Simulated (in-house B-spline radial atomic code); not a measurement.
# Sr: ionisation energy by several methods

Wanted: one ionisation energy, Sr to configuration [Kr] 5s1, up the ladder of functionals.

Program: in-house B-spline radial atomic code version 1. Level of theory: scalar-relativistic (X2C), several functionals, spin-polarised; spherical all-electron atom at the radial basis limit. These are calculated values, not measurements, unless marked.

## Step 1: What is computed

- element: strontium (Z = 38)
- charge: 0
- electrons: 38
- configuration: [Kr] 5s2
- nucleus: Fermi, rms radius 4.224 fm

The outer shells:

[Kr] 5s2
```
[Kr] core
5s [↑↓]
```

Where spins are not typed, each open shell is filled with up spins first.

## Step 2: BP86, a GGA

The run's settings:

```ini
Z = 38
electrons = 38.0
configuration = [Kr] 5s2
hamiltonian = x2c
method = b88,p86
spin_polarised = True
nucleus = fermi
rms_radius = 4.224
mass_number = 88
atomic_mass = 87.905612253
speed_of_light = 137.035999084
```

## Step 3: fractional-occupation HF

Changes to the settings of step 2:

```diff
@@ -4,3 +4,3 @@
 hamiltonian = x2c
-method = b88,p86
+method = hf,
 spin_polarised = True
```

## Step 4: ωB97X, a range-separated hybrid

Changes to the settings of step 3:

```diff
@@ -4,3 +4,3 @@
 hamiltonian = x2c
-method = hf,
+method = wb97x
 spin_polarised = True
```

## Step 5: TPSSh, a global hybrid

Changes to the settings of step 4:

```diff
@@ -4,3 +4,3 @@
 hamiltonian = x2c
-method = wb97x
+method = tpssh
 spin_polarised = True
```

## Step 6: AM05, a GGA

Changes to the settings of step 5:

```diff
@@ -4,3 +4,3 @@
 hamiltonian = x2c
-method = tpssh
+method = am05
 spin_polarised = True
```

## Step 7: PW91, a GGA

Changes to the settings of step 6:

```diff
@@ -4,3 +4,3 @@
 hamiltonian = x2c
-method = am05
+method = pw91,pw91
 spin_polarised = True
```

## Step 8: LDA (VWN5)

Changes to the settings of step 7:

```diff
@@ -4,3 +4,3 @@
 hamiltonian = x2c
-method = pw91,pw91
+method = lda,vwn
 spin_polarised = True
```

The tabulated ionisation energy is 5.69487 ± 1.2e-07 eV (measured; NIST Atomic Spectra Database). What does each method give, and which comes nearest?

**Answer**, as computed:

| method | rung | total energy (hartree) | ΔSCF (eV) | −ε highest (eV) | ΔSCF less tabulated (eV) |
| --- | --- | --- | --- | --- | --- |
| LDA (VWN5) | LDA | -3175.1455 | 5.866 | 3.639 (5s up) | +0.171 |
| BP86 | GGA | -3179.6827 | 5.825 | 3.649 (5s up) | +0.130 |
| AM05 | GGA | -3175.3277 | 5.596 | 3.479 (5s up) | -0.099 |
| PW91 | GGA | -3179.5223 | 5.728 | 3.558 (5s up) | +0.033 |
| TPSSh | global hybrid | -3179.1645 | 5.576 | 3.735 (5s up) | -0.118 |
| ωB97X | range-separated hybrid | -3179.3698 | 5.858 | 5.572 (5s up) | +0.163 |
| fractional-occupation HF | Hartree-Fock | -3177.3561 | 4.744 | 4.931 (5s up) | -0.951 |

What this shows: The tabulated ionisation energy is 5.69487 ± 1.2e-07 eV (measured; NIST Atomic Spectra Database). PW91 comes nearest (+0.033 eV) and fractional-occupation HF is farthest (-0.951 eV, 17 %). Mean absolute error by rung (exchange-only levels left out): LDA 0.17 eV, GGA 0.09 eV, global hybrid 0.12 eV, range-separated hybrid 0.16 eV. Relativistic terms that these runs lack can be as large as the gaps between close methods, so the nearest may be so by luck. Spin-orbit coupling is left out. For the semilocal functionals minus the highest level recovers only 62 to 63 % of their own ΔSCF value, a mark of self-interaction.

**Sources of the measured values.**

From NIST Atomic Spectra Database: ionisation energy of Sr 5.69487 eV.

Run times: 7 timed runs behind this needed 0.58 to 4.9 s of wall time each (median 0.72 s), on one thread (processor not recorded).
